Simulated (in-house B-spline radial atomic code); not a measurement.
# Bk⁶²⁺: ionisation energy by several methods

How far do functionals differ on the ionisation energy of Bk⁶²⁺? Each run solves Bk⁶²⁺ and then the next ion ([Ar] 3d10 4s2 4p4).

Program: in-house B-spline radial atomic code version 1. Level of theory: non-relativistic, several functionals, spin-polarised, exact exchange averaged over the configuration; spherical all-electron atom at the radial basis limit. These are calculated values, not measurements, unless marked.

## 1. Starting point

- element: berkelium (Z = 97)
- charge: +62
- electrons: 35
- configuration: [Ar] 3d10 4s2 4p5
- nucleus: point

The outer shells:

[Ar] 3d10 4s2 4p5
```
[Ar] core
3d [↑↓][↑↓][↑↓][↑↓][↑↓]
4s [↑↓]
4p [↑↓][↑↓][↑ ]
```

Where spins are not typed, each open shell is filled with up spins first.

## 2. BHandHLYP, a global hybrid

Settings of the run:

```ini
Z = 97
electrons = 35.0
configuration = [Ar] 3d10 4s2 4p5
hamiltonian = nr
method = bhandhlyp
spin_polarised = True
exact_exchange = averaged over the configuration
```

On the command line:

```sh
$ python run_scf.py task.json out
```

One command runs all members of the session, one after another, from task.json.

From the run's result record (rounded, not every field):

```text
{
  "status": "converged",
  "scf [iteration, energy, orbital gradient]": [
    [1, -25716.9886212, 13.7],
    [2, -25894.8575075, 1.82],
    [3, -25897.40781, 0.795],
    [4, -25897.8976536, 0.347],
    [5, -25898.0107603, 0.0429],
    [6, -25898.0127213, 0.000155],
    [7, -25898.0127213, 2.64e-06],
    [8, -25898.0127213, 1.58e-08]
  ],
  "energy [hartree]": {"total": -25898.0127213, "kinetic": 25896.113896, "nuclear": -55863.5381474, "coulomb": 4393.47528909, "exact_exchange": -160.592295279, "xc": -163.471463711},
  "orbitals [hartree, bohr; first row names the columns]": [
    ["name", "occ", "eps", "<r>", "<r^2>", "<1/r>", "r_max", "density_at_nucleus", "spin_orbit_zeta"],
    ["1s up", 1.0, -4270.4958, 0.015583, 0.00032436, 96.438, 0.01035, 287200.0, "-"],
    ["1s down", 1.0, -4270.4138, 0.015583, 0.00032435, 96.439, 0.01035, 287210.0, "-"],
    ["2s up", 1.0, -863.07014, 0.064962, 0.0049404, 22.973, 0.055849, 32552.0, "-"],
    ["2s down", 1.0, -863.02456, 0.06496, 0.0049399, 22.973, 0.055849, 32553.0, "-"],
    ["2p up", 3.0, -840.75696, 0.054763, 0.0036238, 22.997, 0.043209, "-", 84.036],
    ["2p down", 3.0, -840.68013, 0.054766, 0.0036242, 22.996, 0.043213, "-", 84.021],
    ["3s up", 1.0, -315.69114, 0.15786, 0.028319, 9.3041, 0.14883, 7976.6, "-"],
    ["3s down", 1.0, -315.61652, 0.15783, 0.028305, 9.3046, 0.14884, 7975.7, "-"],
    ["3p up", 3.0, -305.14083, 0.14926, 0.025671, 9.2585, 0.1392, "-", 20.159],
    ["3p down", 3.0, -305.03605, 0.14933, 0.025696, 9.2531, 0.13925, "-", 20.131],
    ["3d up", 5.0, -285.95778, 0.12896, 0.019232, 9.17, 0.1081, "-", 3.3951],
    ["3d down", 5.0, -285.89622, 0.12895, 0.019229, 9.1702, 0.1081, "-", 3.3954],
    ["4s up", 1.0, -158.3869, 0.30294, 0.10294, 4.7879, 0.30241, 2796.5, "-"],
    ["4s down", 1.0, -157.94839, 0.3031, 0.10304, 4.7836, 0.30244, 2790.0, "-"],
    ["4p up", 3.0, -153.29408, 0.2977, 0.10009, 4.7372, 0.29652, "-", 6.9824],
    ["4p down", 2.0, -153.03186, 0.29767, 0.1001, 4.7412, 0.29653, "-", 7.0033]
  ],
  "sum_r [bohr^k]": {"-1": 575.9128, "1": 5.08515, "2": 1.141754},
  "density_at_nucleus [bohr^-3]": 661052.3,
  "spin_density_at_nucleus [bohr^-3]": 0.0814,
  "mass_velocity [hartree]": -7638.559,
  "darwin [hartree]": 5363.622,
  "ionisation_energy [hartree]": 153.700684
}
```

It took 0.36 s on 1 thread, shared host.

The run also solves the next ion with the same method; the record keeps the difference, ionisation_energy.

## 3. M06-2X, a global hybrid

Changes to the settings of step 2:

```diff
@@ -4,3 +4,3 @@
 hamiltonian = nr
-method = bhandhlyp
+method = m062x
 spin_polarised = True
```

Result record:

```text
{
  "status": "converged",
  "iterations": 7,
  "energy [hartree]": {"total": -25898.88567, "kinetic": 25896.3644972, "nuclear": -55864.4333873, "coulomb": 4394.08778568, "exact_exchange": -173.440328453, "xc": -151.46423719},
  "orbitals [hartree, bohr; first row names the columns]": [
    ["name", "occ", "eps", "<r>"],
    ["1s up", 1.0, -4269.8768, 0.015588],
    ["1s down", 1.0, -4269.7956, 0.015588],
    ["2s up", 1.0, -862.57481, 0.065],
    ["2s down", 1.0, -862.51075, 0.064999],
    ["2p up", 3.0, -840.73554, 0.054758],
    ["2p down", 3.0, -840.66075, 0.054761],
    ["3s up", 1.0, -315.32442, 0.15803],
    ["3s down", 1.0, -315.21526, 0.15798],
    ["3p up", 3.0, -304.99089, 0.14928],
    ["3p down", 3.0, -304.86963, 0.14933],
    ["3d up", 5.0, -285.98358, 0.12888],
    ["3d down", 5.0, -285.92256, 0.12885],
    ["4s up", 1.0, -158.29224, 0.30303],
    ["4s down", 1.0, -157.95873, 0.3033],
    ["4p up", 3.0, -153.31575, 0.29753],
    ["4p down", 2.0, -153.14253, 0.29767]
  ],
  "sum_r [bohr^k]": {"-1": 575.922, "1": 5.08451, "2": 1.141506},
  "ionisation_energy [hartree]": 153.748781
}
```

Wall time 0.63 s (1 thread, shared host).

Meta-GGA runs start from a PBE run whose iterations are not counted.

## 4. r2SCAN0, a global hybrid

Changes to the settings of step 3:

```diff
@@ -4,3 +4,3 @@
 hamiltonian = nr
-method = m062x
+method = r2scan0
 spin_polarised = True
```

Result record:

```text
{
  "status": "converged",
  "iterations": 7,
  "energy [hartree]": {"total": -25897.5282774, "kinetic": 25895.5009771, "nuclear": -55862.6386759, "coulomb": 4393.56215277, "exact_exchange": -80.2954787912, "xc": -243.65725256},
  "orbitals [hartree, bohr; first row names the columns]": [
    ["name", "occ", "eps", "<r>"],
    ["1s up", 1.0, -4266.5806, 0.015585],
    ["1s down", 1.0, -4266.4917, 0.015585],
    ["2s up", 1.0, -861.5409, 0.064968],
    ["2s down", 1.0, -861.5151, 0.064965],
    ["2p up", 3.0, -839.31193, 0.054766],
    ["2p down", 3.0, -839.24477, 0.054769],
    ["3s up", 1.0, -314.91011, 0.15785],
    ["3s down", 1.0, -314.85537, 0.15782],
    ["3p up", 3.0, -304.4212, 0.14928],
    ["3p down", 3.0, -304.33727, 0.14932],
    ["3d up", 5.0, -285.32961, 0.12897],
    ["3d down", 5.0, -285.26625, 0.12897],
    ["4s up", 1.0, -158.02033, 0.30296],
    ["4s down", 1.0, -157.65869, 0.30315],
    ["4p up", 3.0, -153.01209, 0.2977],
    ["4p down", 2.0, -152.73588, 0.29777]
  ],
  "sum_r [bohr^k]": {"-1": 575.9035, "1": 5.085623, "2": 1.141943},
  "ionisation_energy [hartree]": 153.720949
}
```

It took 0.47 s on 1 thread, shared host.

## 5. The ladder

| method | rung | total energy (hartree) | ΔSCF (eV) | −ε highest (eV) | ΔSCF less tabulated (eV) |
| --- | --- | --- | --- | --- | --- |
| BHandHLYP | global hybrid | -25898.0127 | 4182.41 | 4164.21 (4p down) | -98.59 |
| M06-2X | global hybrid | -25898.8857 | 4183.72 | 4167.22 (4p down) | -97.28 |
| r2SCAN0 | global hybrid | -25897.5283 | 4182.96 | 4156.16 (4p down) | -98.04 |

What this shows: Against the tabulated ionisation energy, 4281 ± 15 eV (tabulated theoretical; NIST Atomic Spectra Database), the best here is M06-2X (-97.28 eV) and the worst BHandHLYP (-98.59 eV, or 2.3 %). All methods miss on the same side by much the same amount, which points to something that they share. These runs lack relativity altogether, which can outweigh the gaps between the methods, so the nearest may be so by luck. These runs leave out relativity, which matters at this nuclear charge. Open shells are averaged (over orientations, and over spins where the run is restricted), while tables refer to the lowest levels.

Cost against accuracy (CPU time on one thread of a shared host; * marks runs that also wrote radial tables):

| method | CPU time | miss (eV) |
| --- | --- | --- |
| BHandHLYP | 0.36 s | -98.59 |
| r2SCAN0 | 0.47 s | -98.04 |
| M06-2X | 0.63 s | -97.28 |
